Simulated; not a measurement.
# GaBH (doublet): PBE, r2SCAN, PBE0, B3LYP, r2SCAN0 over vertical spin and charge gaps and displaced geometries, cc-pVDZ, part 2 of 3

Gaussian basis; cc-pVDZ, all electrons in the functionals.

### Step 12. r2SCAN, displaced geometry v1

in.yaml reads:

```yaml
crystal:
  periodic: [false, false, false]
  atoms:
    - {symbol: B, position_ang: [-0.015433, -0.031654, 0.350043]}
    - {symbol: Ga, position_ang: [-0.016266, -0.034207, -1.845844]}
    - {symbol: H, position_ang: [0.031698, 0.065861, 1.495801]}
basis:
  gaussian: {orbitals: cc-pVDZ}
magnetization: {spin_polarized: true, initial_magnetization: 1}
hamiltonian: {xc: {name: r2SCAN}}
```

On the command line:

```
$ dft run in.yaml --threads 1 --pin off --events-out ev --progress --plain --max-ram 2393MiB
```

Standard output, shortened:

```text
Functional definition: r2SCAN
  name "r2SCAN"
  cite "Furness, Kaplan, Ning, Perdew & Sun, J. Phys. Chem. Lett. 11, 8208 (2020) doi:10.1021/acs.jpclett.0c02405"
  cite "Furness, Kaplan, Ning, Perdew & Sun, J. Phys. Chem. Lett. 11, 9248 (2020) doi:10.1021/acs.jpclett.0c03077"
  parent r2scan
[...]
590 factors; their error is unknown
[...]
mean field -53065.08753460 eV, -1950.1059980883 hartree, gradient 3.2e-6 eV, S^2 1.097321; 14 other end points of the search recorded, 0 dependent functions left out
reference -53065.08754617 eV, -1950.1059985135 hartree; 19, 18 occupied and 27, 28 virtual orbitals, 590 factors
Total energy: -53065.08754617 eV, -1950.1059985135 hartree
```

It took 1.9 min on 1 thread of Intel Xeon at 2.50GHz, shared host.

From the report: ⟨S²⟩ of the determinant 1.097 (pure doublet: 0.75).

From charge 0, doublet: +1.1 kcal/mol.

### Step 13. r2SCAN, displaced geometry v2

in.yaml reads:

```yaml
crystal:
  periodic: [false, false, false]
  atoms:
    - {symbol: B, position_ang: [0.084376, -0.017421, 0.323401]}
    - {symbol: Ga, position_ang: [-0.080498, 0.004543, -1.849739]}
    - {symbol: H, position_ang: [-0.003878, 0.012877, 1.526338]}
basis:
  gaussian: {orbitals: cc-pVDZ}
magnetization: {spin_polarized: true, initial_magnetization: 1}
hamiltonian: {xc: {name: r2SCAN}}
```

Same command.

Standard output, shortened:

```text
Functional definition: r2SCAN
  name "r2SCAN"
  cite "Furness, Kaplan, Ning, Perdew & Sun, J. Phys. Chem. Lett. 11, 8208 (2020) doi:10.1021/acs.jpclett.0c02405"
  cite "Furness, Kaplan, Ning, Perdew & Sun, J. Phys. Chem. Lett. 11, 9248 (2020) doi:10.1021/acs.jpclett.0c03077"
  parent r2scan
[...]
590 factors; their error is unknown
[...]
mean field -53065.14304007 eV, -1950.1080378766 hartree, gradient 5.4e-6 eV, S^2 1.110765; 9 other end points of the search recorded, 0 dependent functions left out
reference -53065.14305165 eV, -1950.1080383023 hartree; 19, 18 occupied and 27, 28 virtual orbitals, 590 factors
Total energy: -53065.14305165 eV, -1950.1080383023 hartree
```

Wall time 76 s (1 thread of Intel Xeon at 2.50GHz, shared host).

From the report: ⟨S²⟩ of the determinant 1.111 (pure doublet: 0.75).

From charge 0, doublet: -0.1 kcal/mol.

### Step 14. PBE0, charge 0, doublet

in.yaml reads:

```yaml
crystal:
  periodic: [false, false, false]
  atoms:
    - {symbol: B, position_ang: [0.000000, -0.022646, 0.328403]}
    - {symbol: Ga, position_ang: [0.000000, -0.009056, -1.856331]}
    - {symbol: H, position_ang: [0.000000, 0.031702, 1.527927]}
basis:
  gaussian: {orbitals: cc-pVDZ}
magnetization: {spin_polarized: true, initial_magnetization: 1}
hamiltonian: {xc: {name: PBE0}}
output: {orbitals: {seedname: orbitals}}
```

Same command.

Standard output, shortened:

```text
Functional definition: PBE0
  name "PBE0"
  cite "Adamo & Barone, J. Chem. Phys. 110, 6158 (1999) doi:10.1063/1.478522"
  cite "Perdew, Burke & Ernzerhof, Phys. Rev. Lett. 77, 3865 (1996) doi:10.1103/PhysRevLett.77.3865"
  parent pbe
[...]
501 factors; integrals over basis functions are off by at most 6.9e-4 eV
[...]
mean field -53058.15147722 eV, -1949.8511026810 hartree, gradient 2.1e-6 eV, S^2 0.777191; 3 other end points of the search recorded, 0 dependent functions left out
reference -53058.15150006 eV, -1949.8511035205 hartree; 19, 18 occupied and 27, 28 virtual orbitals, 501 factors
Total energy: -53058.15150006 eV, -1949.8511035205 hartree
```

It took 14 s on 1 thread of Intel Xeon at 2.50GHz, shared host.

From the report: ⟨S²⟩ of the determinant 0.777 (pure doublet: 0.75).

### Step 15. PBE0, charge 0, quartet

Changes to in.yaml since step 14:

```diff
@@ -8,4 +8,4 @@
   gaussian: {orbitals: cc-pVDZ}
-magnetization: {spin_polarized: true, initial_magnetization: 1}
+magnetization: {spin_polarized: true, initial_magnetization: 3}
 hamiltonian: {xc: {name: PBE0}}
-output: {orbitals: {seedname: orbitals}}
+output: {forces: true, orbitals: {seedname: orbitals}}
```

Launched as before.

Standard output:

```text
Functional definition: PBE0
  name "PBE0"
  cite "Adamo & Barone, J. Chem. Phys. 110, 6158 (1999) doi:10.1063/1.478522"
  cite "Perdew, Burke & Ernzerhof, Phys. Rev. Lett. 77, 3865 (1996) doi:10.1103/PhysRevLett.77.3865"
  parent pbe
  parameter a = 0.25
  parameter kappa = 0.804
  parameter beta = 0.06672455060314922
  exchange = (1 - a)*pbe_x(kappa = kappa, mu = beta*pi^2/3) + a*exact_x
  correlation = pbe_c(beta = beta)
501 factors; integrals over basis functions are off by at most 6.9e-4 eV
mean field evaluation 1: about -53054.4048 eV, gradient 1.8e1 eV
mean field evaluation 2: about -53045.1336 eV, gradient 3.1e1 eV
mean field evaluation 4: about -53057.5764 eV, gradient 4.8e-1 eV
mean field evaluation 8: about -53057.6063 eV, gradient 8.0e-2 eV
mean field evaluation 16: about -53057.6066 eV, gradient 1.5e-4 eV
mean field -53057.60656226 eV, -1949.8310774257 hartree, gradient 1.2e-5 eV, S^2 3.759038; 0 other end points of the search recorded, 0 dependent functions left out
the calculation of the forces begins
reference -53057.60658600 eV, -1949.8310782981 hartree; 20, 17 occupied and 26, 29 virtual orbitals, 501 factors
Total energy: -53057.60658600 eV, -1949.8310782981 hartree
Atom 0 at     0.000000    -0.022646     0.328403 Å, force    -0.000000     0.039184    -2.254432 eV/Å
Atom 1 at     0.000000    -0.009056    -1.856331 Å, force     0.000000    -0.022083     2.325713 eV/Å
Atom 2 at     0.000000     0.031702     1.527927 Å, force     0.000000    -0.017101    -0.071281 eV/Å
Dipole moment:    -0.000000     0.008386    -0.399734 e Å
```

Wall time 4.9 s (1 thread of Intel Xeon at 2.50GHz, shared host).

From the report: ⟨S²⟩ of the determinant 3.759 (pure quartet: 3.75).

From charge 0, doublet: +12.6 kcal/mol.

### Step 16. PBE0, charge 1, singlet

Changes to in.yaml since step 15:

```diff
@@ -8,4 +8,5 @@
   gaussian: {orbitals: cc-pVDZ}
-magnetization: {spin_polarized: true, initial_magnetization: 3}
+total_charge: 1
+magnetization: {spin_polarized: true, initial_magnetization: 0}
 hamiltonian: {xc: {name: PBE0}}
-output: {forces: true, orbitals: {seedname: orbitals}}
+output: {orbitals: {seedname: orbitals}}
```

The command is unchanged.

Standard output, shortened:

```text
Functional definition: PBE0
  name "PBE0"
  cite "Adamo & Barone, J. Chem. Phys. 110, 6158 (1999) doi:10.1063/1.478522"
  cite "Perdew, Burke & Ernzerhof, Phys. Rev. Lett. 77, 3865 (1996) doi:10.1103/PhysRevLett.77.3865"
  parent pbe
[...]
501 factors; integrals over basis functions are off by at most 6.9e-4 eV
[...]
mean field -53050.63586702 eV, -1949.5749091004 hartree, gradient 5.2e-6 eV, S^2 0.361615; 9 other end points of the search recorded, 0 dependent functions left out
reference -53050.63589043 eV, -1949.5749099607 hartree; 18, 18 occupied and 28, 28 virtual orbitals, 501 factors
Total energy: -53050.63589043 eV, -1949.5749099607 hartree
```

Run time: 16 s. Hardware: 1 thread of Intel Xeon at 2.50GHz, shared host.

From the report: ⟨S²⟩ of the determinant 0.362 (pure singlet: 0.00).

From charge 0, doublet: +173.3 kcal/mol.

Orbitals, density, ELF and potential are computed afterwards from the orbital file.

Frontier orbitals at PBE0/cc-pVDZ (alpha spin), with the share of their density that lies nearest to each atom:

| orbital | energy (eV) | lies on |
| --- | --- | --- |
| HOMO-1 | -17.50 | Ga2 41 %; B1 34 %; H3 25 % |
| HOMO | -12.53 | Ga2 63 %; B1 30 %; H3 7 % |
| LUMO | -9.57 | B1 71 %; Ga2 20 %; H3 9 % |

ELF in a plane through or near 3 of the atoms.

Values, 10 rows by 14 columns:
```
0.00 0.00 0.00 0.01 0.01 0.00 0.00 0.00 0.00 0.00 0.00 0.00 0.00 0.00
0.00 0.02 0.29 0.58 0.24 0.02 0.03 0.10 0.03 0.01 0.00 0.00 0.00 0.00
0.00 0.25 0.91 0.85 0.46 0.09 0.20 0.38 0.11 0.09 0.05 0.00 0.00 0.00
0.02 0.88 0.93 0.42 0.23 0.22 0.78 0.65 0.48 0.90 0.85 0.06 0.00 0.00
0.06 0.97 0.77 0.27 0.70 0.20 0.92 0.07 0.83 1.00 1.00 0.48 0.00 0.00
0.08 0.98 0.73 0.40 0.42 0.21 0.92 0.69 0.67 1.00 1.00 0.60 0.00 0.00
0.04 0.95 0.85 0.23 0.26 0.23 0.85 0.48 0.82 1.00 0.99 0.26 0.00 0.00
0.01 0.67 0.97 0.65 0.37 0.19 0.41 0.40 0.23 0.58 0.44 0.01 0.00 0.00
0.00 0.15 0.79 0.87 0.55 0.08 0.07 0.15 0.05 0.05 0.02 0.00 0.00 0.00
0.00 0.00 0.05 0.23 0.12 0.01 0.00 0.01 0.00 0.00 0.00 0.00 0.00 0.00
```
The map spans 8.9 Å across and 5.3 Å up, centred on the molecule. Atoms in the plane (x, y in Å): B1 (0.3, 0.0), Ga2 (-1.9, 0.0), H3 (1.5, 0.0).

On the surface of density 0.002 e/bohr³ the electrostatic potential runs from 4.86 V near Ga2 to 7.95 V near B1.

The spin density lies nearest to B1 58 % (both signs); Ga2 36 % (both signs).

### Step 17. PBE0, charge 1, triplet

Changes to in.yaml since step 16:

```diff
@@ -9,4 +9,4 @@
 total_charge: 1
-magnetization: {spin_polarized: true, initial_magnetization: 0}
+magnetization: {spin_polarized: true, initial_magnetization: 2}
 hamiltonian: {xc: {name: PBE0}}
-output: {orbitals: {seedname: orbitals}}
+output: {forces: true, orbitals: {seedname: orbitals}}
```

Same command.

Standard output:

```text
Functional definition: PBE0
  name "PBE0"
  cite "Adamo & Barone, J. Chem. Phys. 110, 6158 (1999) doi:10.1063/1.478522"
  cite "Perdew, Burke & Ernzerhof, Phys. Rev. Lett. 77, 3865 (1996) doi:10.1103/PhysRevLett.77.3865"
  parent pbe
  parameter a = 0.25
  parameter kappa = 0.804
  parameter beta = 0.06672455060314922
  exchange = (1 - a)*pbe_x(kappa = kappa, mu = beta*pi^2/3) + a*exact_x
  correlation = pbe_c(beta = beta)
501 factors; integrals over basis functions are off by at most 6.9e-4 eV
mean field evaluation 1: about -53046.6737 eV, gradient 1.7e1 eV
mean field evaluation 2: about -53042.9251 eV, gradient 2.4e1 eV
mean field evaluation 4: about -53050.0902 eV, gradient 5.8e-1 eV
mean field evaluation 8: about -53050.1232 eV, gradient 7.4e-2 eV
mean field evaluation 16: about -53050.1235 eV, gradient 1.7e-4 eV
mean field evaluation 32: about -53050.1235 eV, gradient 1.8e-2 eV
mean field evaluation 64: about -53050.1242 eV, gradient 3.9e-10 eV
mean field -53050.12423601 eV, -1949.5561070078 hartree, gradient 1.7e-10 eV, S^2 2.009386; 2 other end points of the search recorded, 0 dependent functions left out
the calculation of the forces begins
reference -53050.12426205 eV, -1949.5561079646 hartree; 19, 17 occupied and 27, 29 virtual orbitals, 501 factors
Total energy: -53050.12426205 eV, -1949.5561079646 hartree
Atom 0 at     0.000000    -0.022646     0.328403 Å, force    -0.000000     0.016542    -0.638204 eV/Å
Atom 1 at     0.000000    -0.009056    -1.856331 Å, force     0.000000    -0.007555     0.710548 eV/Å
Atom 2 at     0.000000     0.031702     1.527927 Å, force     0.000000    -0.008987    -0.072344 eV/Å
Dipole moment:    -0.000000     0.005823     0.244781 e Å
```

Run time: 34 s. Hardware: 1 thread of Intel Xeon at 2.50GHz, shared host.

From the report: ⟨S²⟩ of the determinant 2.009 (pure triplet: 2.00).

From charge 0, doublet: +185.1 kcal/mol.

### Step 18. PBE0, displaced geometry v1

in.yaml reads:

```yaml
crystal:
  periodic: [false, false, false]
  atoms:
    - {symbol: B, position_ang: [-0.015433, -0.031654, 0.350043]}
    - {symbol: Ga, position_ang: [-0.016266, -0.034207, -1.845844]}
    - {symbol: H, position_ang: [0.031698, 0.065861, 1.495801]}
basis:
  gaussian: {orbitals: cc-pVDZ}
magnetization: {spin_polarized: true, initial_magnetization: 1}
hamiltonian: {xc: {name: PBE0}}
output: {orbitals: {seedname: orbitals}}
```

The command is unchanged.

Standard output, shortened:

```text
Functional definition: PBE0
  name "PBE0"
  cite "Adamo & Barone, J. Chem. Phys. 110, 6158 (1999) doi:10.1063/1.478522"
  cite "Perdew, Burke & Ernzerhof, Phys. Rev. Lett. 77, 3865 (1996) doi:10.1103/PhysRevLett.77.3865"
  parent pbe
[...]
501 factors; integrals over basis functions are off by at most 6.7e-4 eV
[...]
mean field -53058.10130996 eV, -1949.8492590682 hartree, gradient 6.1e-6 eV, S^2 0.788042; 3 other end points of the search recorded, 0 dependent functions left out
reference -53058.10133288 eV, -1949.8492599107 hartree; 19, 18 occupied and 27, 28 virtual orbitals, 501 factors
Total energy: -53058.10133288 eV, -1949.8492599107 hartree
```

Run time: 13 s. Hardware: 1 thread of Intel Xeon at 2.50GHz, shared host.

From the report: ⟨S²⟩ of the determinant 0.788 (pure doublet: 0.75).

From charge 0, doublet: +1.2 kcal/mol.

### Step 19. PBE0, displaced geometry v2

in.yaml reads:

```yaml
crystal:
  periodic: [false, false, false]
  atoms:
    - {symbol: B, position_ang: [0.084376, -0.017421, 0.323401]}
    - {symbol: Ga, position_ang: [-0.080498, 0.004543, -1.849739]}
    - {symbol: H, position_ang: [-0.003878, 0.012877, 1.526338]}
basis:
  gaussian: {orbitals: cc-pVDZ}
magnetization: {spin_polarized: true, initial_magnetization: 1}
hamiltonian: {xc: {name: PBE0}}
output: {orbitals: {seedname: orbitals}}
```

The command is unchanged.

Standard output, shortened:

```text
Functional definition: PBE0
  name "PBE0"
  cite "Adamo & Barone, J. Chem. Phys. 110, 6158 (1999) doi:10.1063/1.478522"
  cite "Perdew, Burke & Ernzerhof, Phys. Rev. Lett. 77, 3865 (1996) doi:10.1103/PhysRevLett.77.3865"
  parent pbe
[...]
501 factors; integrals over basis functions are off by at most 6.7e-4 eV
[...]
mean field -53058.15136719 eV, -1949.8510986374 hartree, gradient 5.3e-6 eV, S^2 0.812540; 3 other end points of the search recorded, 0 dependent functions left out
reference -53058.15138991 eV, -1949.8510994725 hartree; 19, 18 occupied and 27, 28 virtual orbitals, 501 factors
Total energy: -53058.15138991 eV, -1949.8510994725 hartree
```

Wall time 11 s (1 thread of Intel Xeon at 2.50GHz, shared host).

From the report: ⟨S²⟩ of the determinant 0.813 (pure doublet: 0.75).

From charge 0, doublet: 0.0 kcal/mol.

### Step 20. B3LYP, charge 0, doublet

in.yaml reads:

```yaml
crystal:
  periodic: [false, false, false]
  atoms:
    - {symbol: B, position_ang: [0.000000, -0.022646, 0.328403]}
    - {symbol: Ga, position_ang: [0.000000, -0.009056, -1.856331]}
    - {symbol: H, position_ang: [0.000000, 0.031702, 1.527927]}
basis:
  gaussian: {orbitals: cc-pVDZ}
magnetization: {spin_polarized: true, initial_magnetization: 1}
hamiltonian: {xc: {name: B3LYP}}
```

Launched as before.

Standard output, shortened:

```text
Functional definition: B3LYP
  name "B3LYP"
  cite "Stephens, Devlin, Chabalowski & Frisch, J. Phys. Chem. 98, 11623 (1994) doi:10.1021/j100096a001"
  cite "Becke, Phys. Rev. A 38, 3098 (1988) doi:10.1103/PhysRevA.38.3098"
  cite "Lee, Yang & Parr, Phys. Rev. B 37, 785 (1988) doi:10.1103/PhysRevB.37.785"
  cite "Vosko, Wilk & Nusair, Can. J. Phys. 58, 1200 (1980) doi:10.1139/p80-159"
[...]
501 factors; integrals over basis functions are off by at most 6.9e-4 eV
[...]
mean field -53067.71359093 eV, -1950.2025038784 hartree, gradient 2.9e-6 eV, S^2 0.753583; 9 other end points of the search recorded, 0 dependent functions left out
reference -53067.71378085 eV, -1950.2025108579 hartree; 19, 18 occupied and 27, 28 virtual orbitals, 501 factors
Total energy: -53067.71378085 eV, -1950.2025108579 hartree
```

Wall time 46 s (1 thread of Intel Xeon at 2.50GHz, shared host).

From the report: ⟨S²⟩ of the determinant 0.754 (pure doublet: 0.75).

(Part 2 of 3 ends here.)
